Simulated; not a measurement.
# CoH+ (quartet): PBE, BLYP, r2SCAN, B97M-V, PBE0, B3LYP, wB97M-V, B2PLYP over vertical gaps between states, def2-QZVPP

How well do these functionals follow the top wave-function level for CoH+ (quartet) over vertical gaps between states?

Program: an electronic-structure code, Gaussian basis. Level of theory: def2-QZVPP, all electrons in the functionals, frozen cores in the correlation of double hybrids and RPA. These are calculated values, not measurements.

The runs, in order: PBE, BLYP, r2SCAN, B97M-V, PBE0, B3LYP, wB97M-V, B2PLYP, at charge 1, quartet; charge 1, doublet; charge 1, sextet.

### Step 1. The system

The geometry is a PBE0/def2-TZVP stationary point (not a proven minimum).

2 atoms, charge 1, spin multiplicity 4.

Atoms are counted from 1 here; the program's logs count them from 0.

Bond lengths: Co1–H2 1.520 Å.

Coordinates:

```
Co    0.0000    0.0000    0.0000
H     0.0000    0.0000    1.5196
```

No dispersion term is added; B97M-V, wB97M-V hold VV10 nonlocal correlation. B3LYP takes the VWN-RPA correlation.

The geometry shown and the zero of energy belong to the point charge 1, quartet. The yardstick, UCCSD(T), and other wave-function levels (R restricted, U unrestricted, valence and pair active spaces) come from earlier runs.

### Step 2. PBE, charge 1, quartet

Contents of in.yaml:

```yaml
crystal:
  periodic: [false, false, false]
  atoms:
    - {symbol: Co, position_ang: [0.000000, 0.000000, 0.000000]}
    - {symbol: H, position_ang: [0.000000, 0.000000, 1.519600]}
basis:
  gaussian: {orbitals: "def2-QZVPP.json"}
total_charge: 1
magnetization: {spin_polarized: true, initial_magnetization: 3}
hamiltonian: {xc: {name: PBE}}
output: {orbitals: {seedname: orbitals}}
```

The run is started by

```sh
> dft run in.yaml --threads 2 --pin off --events-out ev --progress --plain --max-ram 16896MiB --backend cuda --devices 0, --max-vram 18GiB
```

Standard output:

```text
Functional definition: PBE
  name "PBE"
  cite "Perdew, Burke & Ernzerhof, Phys. Rev. Lett. 77, 3865 (1996) doi:10.1103/PhysRevLett.77.3865"
  parent pbe
  parameter kappa = 0.804
  parameter beta = 0.06672455060314922
  exchange = pbe_x(kappa = kappa, mu = beta*pi^2/3)
  correlation = pbe_c(beta = beta)
602 factors; their error is unknown
mean field evaluation 1: about -37596.2315 eV, gradient 1.3e2 eV
mean field evaluation 2: about -37124.7823 eV, gradient 3.2e2 eV
mean field evaluation 4: about -37625.7045 eV, gradient 2.9e1 eV
mean field evaluation 8: about -37627.9756 eV, gradient 4.2e-1 eV
mean field evaluation 16: about -37627.9707 eV, gradient 1.2e-3 eV
mean field evaluation 32: about -37628.1313 eV, gradient 1.5e-5 eV
mean field evaluation 64: about -37627.9588 eV, gradient 1.0e-1 eV
mean field evaluation 96: about -37627.6786 eV, gradient 1.2e-4 eV
mean field evaluation 128: about -37627.9607 eV, gradient 1.1e0 eV
mean field evaluation 160: about -37626.0065 eV, gradient 2.8e0 eV
mean field -37628.13133660 eV, -1382.8083213564 hartree, gradient 1.5e-5 eV, S^2 3.754094; 14 other end points of the search recorded, 0 dependent functions left out
reference -37628.13137458 eV, -1382.8083227523 hartree; 15, 12 occupied and 115, 118 virtual orbitals, 602 factors
Total energy: -37628.13137458 eV, -1382.8083227523 hartree
```

Run time: 9 s. Hardware: 1 × H100 (card shared with other runs) with 2 threads of AMD EPYC 7R13, shared host; peak host memory 0.78 GiB.

From the report: ⟨S²⟩ of the determinant 3.754 (pure quartet: 3.75).

### Step 3. PBE, charge 1, doublet

in.yaml, as its differences from that of step 2:

```diff
@@ -8,3 +8,3 @@
 total_charge: 1
-magnetization: {spin_polarized: true, initial_magnetization: 3}
+magnetization: {spin_polarized: true, initial_magnetization: 1}
 hamiltonian: {xc: {name: PBE}}
```

Launched as before.

Standard output, cut to the lines that bear on the results:

```text
Functional definition: PBE
  name "PBE"
  cite "Perdew, Burke & Ernzerhof, Phys. Rev. Lett. 77, 3865 (1996) doi:10.1103/PhysRevLett.77.3865"
  parent pbe
[...]
602 factors; their error is unknown
[...]
mean field -37627.61162865 eV, -1382.7892224415 hartree, gradient 9.4e-6 eV, S^2 1.356182; 16 other end points of the search recorded, 0 dependent functions left out
reference -37627.61166462 eV, -1382.7892237634 hartree; 14, 13 occupied and 116, 117 virtual orbitals, 602 factors
Total energy: -37627.61166462 eV, -1382.7892237634 hartree
```

Run time: 5.5 s. Hardware: 1 × H100 (card shared with other runs) with 2 threads of AMD EPYC 7R13, shared host; peak host memory 0.78 GiB.

From the report: ⟨S²⟩ of the determinant 1.356 (pure doublet: 0.75). The determinant of PBE (⟨S²⟩ 1.36) is far from a pure spin state, so its energy mixes those of several spin states; that is harmless only where they are near-degenerate.

From charge 1, quartet: +50.1 kJ/mol.

### Step 4. PBE, charge 1, sextet

in.yaml, as its differences from that of step 3:

```diff
@@ -8,3 +8,3 @@
 total_charge: 1
-magnetization: {spin_polarized: true, initial_magnetization: 1}
+magnetization: {spin_polarized: true, initial_magnetization: 5}
 hamiltonian: {xc: {name: PBE}}
```

Launched as before.

Standard output:

```text
Functional definition: PBE
  name "PBE"
  cite "Perdew, Burke & Ernzerhof, Phys. Rev. Lett. 77, 3865 (1996) doi:10.1103/PhysRevLett.77.3865"
  parent pbe
  parameter kappa = 0.804
  parameter beta = 0.06672455060314922
  exchange = pbe_x(kappa = kappa, mu = beta*pi^2/3)
  correlation = pbe_c(beta = beta)
602 factors; their error is unknown
mean field evaluation 1: about -37610.3842 eV, gradient 8.4e1 eV
mean field evaluation 2: about -37433.6900 eV, gradient 2.5e2 eV
mean field evaluation 4: about -37622.4961 eV, gradient 2.3e1 eV
mean field evaluation 8: about -37623.9325 eV, gradient 5.4e-1 eV
mean field evaluation 16: about -37623.9277 eV, gradient 2.8e-4 eV
mean field evaluation 32: about -37623.8508 eV, gradient 8.6e0 eV
mean field evaluation 64: about -37623.8508 eV, gradient 8.6e0 eV
mean field -37623.92774812 eV, -1382.6538423291 hartree, gradient 1.3e-5 eV, S^2 8.751024; 6 other end points of the search recorded, 0 dependent functions left out
reference -37623.92779089 eV, -1382.6538439009 hartree; 16, 11 occupied and 114, 119 virtual orbitals, 602 factors
Total energy: -37623.92779089 eV, -1382.6538439009 hartree
```

Run time: 6.5 s. Hardware: 1 × H100 (card shared with other runs) with 2 threads of AMD EPYC 7R13, shared host; peak host memory 0.77 GiB.

From the report: ⟨S²⟩ of the determinant 8.751 (pure sextet: 8.75).

From charge 1, quartet: +405.6 kJ/mol.

### Step 5. BLYP, charge 1, quartet

in.yaml, as its differences from that of step 4:

```diff
@@ -8,4 +8,3 @@
 total_charge: 1
-magnetization: {spin_polarized: true, initial_magnetization: 5}
-hamiltonian: {xc: {name: PBE}}
-output: {orbitals: {seedname: orbitals}}
+magnetization: {spin_polarized: true, initial_magnetization: 3}
+hamiltonian: {xc: {name: BLYP}}
```

The command is unchanged.

Standard output, cut to the lines that bear on the results:

```text
Functional definition: BLYP
  name "BLYP"
  cite "Becke, Phys. Rev. A 38, 3098 (1988) doi:10.1103/PhysRevA.38.3098"
  cite "Lee, Yang & Parr, Phys. Rev. B 37, 785 (1988) doi:10.1103/PhysRevB.37.785"
[...]
602 factors; their error is unknown
[...]
mean field -37636.88998787 eV, -1383.1301958540 hartree, gradient 7.6e-6 eV, S^2 3.753877; 13 other end points of the search recorded, 0 dependent functions left out
reference -37636.89023587 eV, -1383.1302049677 hartree; 15, 12 occupied and 115, 118 virtual orbitals, 602 factors
Total energy: -37636.89023587 eV, -1383.1302049677 hartree
```

Wall time 6 s (1 × H100 (card shared with other runs) with 2 threads of AMD EPYC 7R13, shared host); peak host memory 0.77 GiB.

From the report: ⟨S²⟩ of the determinant 3.754 (pure quartet: 3.75).

### Step 6. BLYP, charge 1, doublet

in.yaml, as its differences from that of step 5:

```diff
@@ -8,3 +8,3 @@
 total_charge: 1
-magnetization: {spin_polarized: true, initial_magnetization: 3}
+magnetization: {spin_polarized: true, initial_magnetization: 1}
 hamiltonian: {xc: {name: BLYP}}
```

Launched as before.

Standard output, cut to the lines that bear on the results:

```text
Functional definition: BLYP
  name "BLYP"
  cite "Becke, Phys. Rev. A 38, 3098 (1988) doi:10.1103/PhysRevA.38.3098"
  cite "Lee, Yang & Parr, Phys. Rev. B 37, 785 (1988) doi:10.1103/PhysRevB.37.785"
[...]
602 factors; their error is unknown
[...]
mean field -37636.41421442 eV, -1383.1127115022 hartree, gradient 8.1e-6 eV, S^2 1.346793; 17 other end points of the search recorded, 0 dependent functions left out
reference -37636.41445965 eV, -1383.1127205142 hartree; 14, 13 occupied and 116, 117 virtual orbitals, 602 factors
Total energy: -37636.41445965 eV, -1383.1127205142 hartree
```

Run time: 6.5 s. Hardware: 1 × H100 (card shared with other runs) with 2 threads of AMD EPYC 7R13, shared host; peak host memory 0.79 GiB.

From the report: ⟨S²⟩ of the determinant 1.347 (pure doublet: 0.75). The determinant of BLYP (⟨S²⟩ 1.35) is far from a pure spin state, so its energy mixes those of several spin states; that is harmless only where they are near-degenerate.

From charge 1, quartet: +45.9 kJ/mol.

### Step 7. BLYP, charge 1, sextet

in.yaml, as its differences from that of step 6:

```diff
@@ -8,3 +8,3 @@
 total_charge: 1
-magnetization: {spin_polarized: true, initial_magnetization: 1}
+magnetization: {spin_polarized: true, initial_magnetization: 5}
 hamiltonian: {xc: {name: BLYP}}
```

The command is unchanged.

Standard output, cut to the lines that bear on the results:

```text
Functional definition: BLYP
  name "BLYP"
  cite "Becke, Phys. Rev. A 38, 3098 (1988) doi:10.1103/PhysRevA.38.3098"
  cite "Lee, Yang & Parr, Phys. Rev. B 37, 785 (1988) doi:10.1103/PhysRevB.37.785"
[...]
602 factors; their error is unknown
[...]
mean field -37632.59079859 eV, -1382.9722035620 hartree, gradient 5.5e-6 eV, S^2 8.751420; 8 other end points of the search recorded, 0 dependent functions left out
reference -37632.59104718 eV, -1382.9722126976 hartree; 16, 11 occupied and 114, 119 virtual orbitals, 602 factors
Total energy: -37632.59104718 eV, -1382.9722126976 hartree
```

It took 8.5 s on 1 × H100 (card shared with other runs) with 2 threads of AMD EPYC 7R13, shared host; peak host memory 0.77 GiB.

From the report: ⟨S²⟩ of the determinant 8.751 (pure sextet: 8.75).

From charge 1, quartet: +414.8 kJ/mol.

### Step 8. r2SCAN, charge 1, quartet

in.yaml, as its differences from that of step 7:

```diff
@@ -8,3 +8,3 @@
 total_charge: 1
-magnetization: {spin_polarized: true, initial_magnetization: 5}
-hamiltonian: {xc: {name: BLYP}}
+magnetization: {spin_polarized: true, initial_magnetization: 3}
+hamiltonian: {xc: {name: r2SCAN}}
```

Same command.

Standard output, cut to the lines that bear on the results:

```text
Functional definition: r2SCAN
  name "r2SCAN"
  cite "Furness, Kaplan, Ning, Perdew & Sun, J. Phys. Chem. Lett. 11, 8208 (2020) doi:10.1021/acs.jpclett.0c02405"
  cite "Furness, Kaplan, Ning, Perdew & Sun, J. Phys. Chem. Lett. 11, 9248 (2020) doi:10.1021/acs.jpclett.0c03077"
  parent r2scan
[...]
602 factors; their error is unknown
[...]
mean field -37634.31988837 eV, -1383.0357464395 hartree, gradient 3.8e-6 eV, S^2 3.757338; 14 other end points of the search recorded, 0 dependent functions left out
reference -37634.31990156 eV, -1383.0357469239 hartree; 15, 12 occupied and 115, 118 virtual orbitals, 602 factors
Total energy: -37634.31990156 eV, -1383.0357469239 hartree
```

Wall time 7.5 s (1 × H100 (card shared with other runs) with 2 threads of AMD EPYC 7R13, shared host); peak host memory 0.79 GiB.

From the report: ⟨S²⟩ of the determinant 3.757 (pure quartet: 3.75).

### Step 9. r2SCAN, charge 1, doublet

in.yaml, as its differences from that of step 8:

```diff
@@ -8,3 +8,3 @@
 total_charge: 1
-magnetization: {spin_polarized: true, initial_magnetization: 3}
+magnetization: {spin_polarized: true, initial_magnetization: 1}
 hamiltonian: {xc: {name: r2SCAN}}
```

The command is unchanged.

Standard output, cut to the lines that bear on the results:

```text
Functional definition: r2SCAN
  name "r2SCAN"
  cite "Furness, Kaplan, Ning, Perdew & Sun, J. Phys. Chem. Lett. 11, 8208 (2020) doi:10.1021/acs.jpclett.0c02405"
  cite "Furness, Kaplan, Ning, Perdew & Sun, J. Phys. Chem. Lett. 11, 9248 (2020) doi:10.1021/acs.jpclett.0c03077"
  parent r2scan
[...]
602 factors; their error is unknown
[...]
mean field -37633.64530724 eV, -1383.0109560402 hartree, gradient 3.1e-6 eV, S^2 1.555619; 20 other end points of the search recorded, 0 dependent functions left out
reference -37633.64531960 eV, -1383.0109564944 hartree; 14, 13 occupied and 116, 117 virtual orbitals, 602 factors
Total energy: -37633.64531960 eV, -1383.0109564944 hartree
```

Wall time 7.5 s (1 × H100 (card shared with other runs) with 2 threads of AMD EPYC 7R13, shared host); peak host memory 0.79 GiB.

From the report: ⟨S²⟩ of the determinant 1.556 (pure doublet: 0.75). The determinant of r2SCAN (⟨S²⟩ 1.56) is far from a pure spin state, so its energy mixes those of several spin states; that is harmless only where they are near-degenerate.

From charge 1, quartet: +65.1 kJ/mol.

### Step 10. r2SCAN, charge 1, sextet

in.yaml, as its differences from that of step 9:

```diff
@@ -8,3 +8,3 @@
 total_charge: 1
-magnetization: {spin_polarized: true, initial_magnetization: 1}
+magnetization: {spin_polarized: true, initial_magnetization: 5}
 hamiltonian: {xc: {name: r2SCAN}}
```

Same command.

Standard output, cut to the lines that bear on the results:

```text
Functional definition: r2SCAN
  name "r2SCAN"
  cite "Furness, Kaplan, Ning, Perdew & Sun, J. Phys. Chem. Lett. 11, 8208 (2020) doi:10.1021/acs.jpclett.0c02405"
  cite "Furness, Kaplan, Ning, Perdew & Sun, J. Phys. Chem. Lett. 11, 9248 (2020) doi:10.1021/acs.jpclett.0c03077"
  parent r2scan
[...]
602 factors; their error is unknown
[...]
mean field -37630.53120707 eV, -1382.8965149695 hartree, gradient 4.0e-6 eV, S^2 8.752294; 3 other end points of the search recorded, 0 dependent functions left out
reference -37630.53122126 eV, -1382.8965154911 hartree; 16, 11 occupied and 114, 119 virtual orbitals, 602 factors
Total energy: -37630.53122126 eV, -1382.8965154911 hartree
```

Run time: 6.5 s. Hardware: 1 × H100 (card shared with other runs) with 2 threads of AMD EPYC 7R13, shared host; peak host memory 0.79 GiB.

From the report: ⟨S²⟩ of the determinant 8.752 (pure sextet: 8.75).

From charge 1, quartet: +365.6 kJ/mol.

### Step 11. B97M-V, charge 1, quartet

in.yaml, as its differences from that of step 10:

```diff
@@ -8,3 +8,3 @@
 total_charge: 1
-magnetization: {spin_polarized: true, initial_magnetization: 5}
-hamiltonian: {xc: {name: r2SCAN}}
+magnetization: {spin_polarized: true, initial_magnetization: 3}
+hamiltonian: {xc: {name: B97M-V}}
```

The command is unchanged.

Standard output, cut to the lines that bear on the results:

```text
Functional definition: B97M-V
  name "B97M-V"
  cite "Mardirossian & Head-Gordon, J. Chem. Phys. 142, 074111 (2015) doi:10.1063/1.4907719"
  cite "Becke, J. Chem. Phys. 107, 8554 (1997) doi:10.1063/1.475007"
  cite "Vydrov & Van Voorhis, J. Chem. Phys. 133, 244103 (2010) doi:10.1063/1.3521275"
  # Of w^i u^j: cxij and so on, Table III.
[...]
  gx(w, u) = cx00 + cx01*u + cx02*u^2 + (cx10 + cx11*u)*w
  gss(w, u) = css00 + css02*u^2 + css10*w + (css32*w^3 + css42*w^4)*u^2
  gos(w, u) = cos00 + cos01*u + cos03*u^3 + cos10*w + cos32*w^3*u^2
[...]
      + integral(e_c_pw_mod_opposite_spin*gos(b97_w_opposite, b97_u_opposite)) + vv10(b, c)
602 factors; their error is unknown
[...]
mean field -37626.71818621 eV, -1382.7563890376 hartree, gradient 6.2e-6 eV, S^2 3.762967; 12 other end points of the search recorded, 0 dependent functions left out
reference -37626.71824088 eV, -1382.7563910468 hartree; 15, 12 occupied and 115, 118 virtual orbitals, 602 factors
Total energy: -37626.71824088 eV, -1382.7563910468 hartree
```

It took 8 s on 1 × H100 (card shared with other runs) with 2 threads of AMD EPYC 7R13, shared host; peak host memory 0.84 GiB.

From the report: ⟨S²⟩ of the determinant 3.763 (pure quartet: 3.75).

### Step 12. B97M-V, charge 1, doublet

in.yaml, as its differences from that of step 11:

```diff
@@ -8,3 +8,3 @@
 total_charge: 1
-magnetization: {spin_polarized: true, initial_magnetization: 3}
+magnetization: {spin_polarized: true, initial_magnetization: 1}
 hamiltonian: {xc: {name: B97M-V}}
```

Same command.

Standard output, cut to the lines that bear on the results:

```text
Functional definition: B97M-V
  name "B97M-V"
  cite "Mardirossian & Head-Gordon, J. Chem. Phys. 142, 074111 (2015) doi:10.1063/1.4907719"
  cite "Becke, J. Chem. Phys. 107, 8554 (1997) doi:10.1063/1.475007"
  cite "Vydrov & Van Voorhis, J. Chem. Phys. 133, 244103 (2010) doi:10.1063/1.3521275"
  # Of w^i u^j: cxij and so on, Table III.
[...]
  gx(w, u) = cx00 + cx01*u + cx02*u^2 + (cx10 + cx11*u)*w
  gss(w, u) = css00 + css02*u^2 + css10*w + (css32*w^3 + css42*w^4)*u^2
  gos(w, u) = cos00 + cos01*u + cos03*u^3 + cos10*w + cos32*w^3*u^2
[...]
      + integral(e_c_pw_mod_opposite_spin*gos(b97_w_opposite, b97_u_opposite)) + vv10(b, c)
602 factors; their error is unknown
[...]
mean field -37625.78647517 eV, -1382.7221492884 hartree, gradient 6.6e-6 eV, S^2 1.465236; 18 other end points of the search recorded, 0 dependent functions left out
reference -37625.78652669 eV, -1382.7221511817 hartree; 14, 13 occupied and 116, 117 virtual orbitals, 602 factors
Total energy: -37625.78652669 eV, -1382.7221511817 hartree
```

It took 15 s on 1 × H100 (card shared with other runs) with 2 threads of AMD EPYC 7R13, shared host; peak host memory 0.83 GiB.

From the report: ⟨S²⟩ of the determinant 1.465 (pure doublet: 0.75). The determinant of B97M-V (⟨S²⟩ 1.47) is far from a pure spin state, so its energy mixes those of several spin states; that is harmless only where they are near-degenerate.

From charge 1, quartet: +89.9 kJ/mol.

### Step 13. B97M-V, charge 1, sextet

in.yaml, as its differences from that of step 12:

```diff
@@ -8,3 +8,3 @@
 total_charge: 1
-magnetization: {spin_polarized: true, initial_magnetization: 1}
+magnetization: {spin_polarized: true, initial_magnetization: 5}
 hamiltonian: {xc: {name: B97M-V}}
```

Launched as before.

Standard output, cut to the lines that bear on the results:

```text
Functional definition: B97M-V
  name "B97M-V"
  cite "Mardirossian & Head-Gordon, J. Chem. Phys. 142, 074111 (2015) doi:10.1063/1.4907719"
  cite "Becke, J. Chem. Phys. 107, 8554 (1997) doi:10.1063/1.475007"
  cite "Vydrov & Van Voorhis, J. Chem. Phys. 133, 244103 (2010) doi:10.1063/1.3521275"
  # Of w^i u^j: cxij and so on, Table III.
[...]
  gx(w, u) = cx00 + cx01*u + cx02*u^2 + (cx10 + cx11*u)*w
  gss(w, u) = css00 + css02*u^2 + css10*w + (css32*w^3 + css42*w^4)*u^2
  gos(w, u) = cos00 + cos01*u + cos03*u^3 + cos10*w + cos32*w^3*u^2
[...]
      + integral(e_c_pw_mod_opposite_spin*gos(b97_w_opposite, b97_u_opposite)) + vv10(b, c)
602 factors; their error is unknown
[...]
mean field -37622.79654930 eV, -1382.6122715392 hartree, gradient 2.4e-5 eV, S^2 8.751955; 2 other end points of the search recorded, 0 dependent functions left out
reference -37622.79661131 eV, -1382.6122738183 hartree; 16, 11 occupied and 114, 119 virtual orbitals, 602 factors
Total energy: -37622.79661131 eV, -1382.6122738183 hartree
```

Wall time 11 s (1 × H100 (card shared with other runs) with 2 threads of AMD EPYC 7R13, shared host); peak host memory 0.83 GiB.

From the report: ⟨S²⟩ of the determinant 8.752 (pure sextet: 8.75).

From charge 1, quartet: +378.4 kJ/mol.

### Step 14. PBE0, charge 1, quartet

in.yaml, as its differences from that of step 13:

```diff
@@ -8,3 +8,4 @@
 total_charge: 1
-magnetization: {spin_polarized: true, initial_magnetization: 5}
-hamiltonian: {xc: {name: B97M-V}}
+magnetization: {spin_polarized: true, initial_magnetization: 3}
+hamiltonian: {xc: {name: PBE0}}
+output: {orbitals: {seedname: orbitals}}
```

Launched as before.

Standard output:

```text
Functional definition: PBE0
  name "PBE0"
  cite "Adamo & Barone, J. Chem. Phys. 110, 6158 (1999) doi:10.1063/1.478522"
  cite "Perdew, Burke & Ernzerhof, Phys. Rev. Lett. 77, 3865 (1996) doi:10.1103/PhysRevLett.77.3865"
  parent pbe
  parameter a = 0.25
  parameter kappa = 0.804
  parameter beta = 0.06672455060314922
  exchange = (1 - a)*pbe_x(kappa = kappa, mu = beta*pi^2/3) + a*exact_x
  correlation = pbe_c(beta = beta)
721 factors; their error is unknown
mean field evaluation 1: about -37601.7474 eV, gradient 1.2e2 eV
mean field evaluation 2: about -37181.9558 eV, gradient 3.1e2 eV
mean field evaluation 4: about -37624.0625 eV, gradient 4.0e1 eV
mean field evaluation 8: about -37627.9987 eV, gradient 3.7e-1 eV
mean field evaluation 16: about -37628.0822 eV, gradient 2.3e-4 eV
mean field evaluation 32: about -37628.5309 eV, gradient 7.4e-6 eV
mean field -37628.53094217 eV, -1382.8230065904 hartree, gradient 1.3e-5 eV, S^2 3.760508; 6 other end points of the search recorded, 0 dependent functions left out
reference -37628.53096956 eV, -1382.8230075970 hartree; 15, 12 occupied and 115, 118 virtual orbitals, 721 factors
Total energy: -37628.53096956 eV, -1382.8230075970 hartree
```

Run time: 3.1 s. Hardware: 1 × H100 (card shared with other runs) with 2 threads of AMD EPYC 7R13, shared host; peak host memory 0.78 GiB.

From the report: ⟨S²⟩ of the determinant 3.761 (pure quartet: 3.75).

### Step 15. PBE0, charge 1, doublet

in.yaml, as its differences from that of step 14:

```diff
@@ -8,3 +8,3 @@
 total_charge: 1
-magnetization: {spin_polarized: true, initial_magnetization: 3}
+magnetization: {spin_polarized: true, initial_magnetization: 1}
 hamiltonian: {xc: {name: PBE0}}
```

The command is unchanged.

Standard output, cut to the lines that bear on the results:

```text
Functional definition: PBE0
  name "PBE0"
  cite "Adamo & Barone, J. Chem. Phys. 110, 6158 (1999) doi:10.1063/1.478522"
  cite "Perdew, Burke & Ernzerhof, Phys. Rev. Lett. 77, 3865 (1996) doi:10.1103/PhysRevLett.77.3865"
  parent pbe
[...]
721 factors; their error is unknown
[...]
mean field -37627.71451569 eV, -1382.7930034707 hartree, gradient 3.6e-6 eV, S^2 1.540039; 14 other end points of the search recorded, 0 dependent functions left out
reference -37627.71454138 eV, -1382.7930044147 hartree; 14, 13 occupied and 116, 117 virtual orbitals, 721 factors
Total energy: -37627.71454138 eV, -1382.7930044147 hartree
```

Wall time 9.5 s (1 × H100 (card shared with other runs) with 2 threads of AMD EPYC 7R13, shared host); peak host memory 0.79 GiB.

From the report: ⟨S²⟩ of the determinant 1.540 (pure doublet: 0.75). The determinant of PBE0 (⟨S²⟩ 1.54) is far from a pure spin state, so its energy mixes those of several spin states; that is harmless only where they are near-degenerate.

From charge 1, quartet: +78.8 kJ/mol.

[end of part 1 of 2]
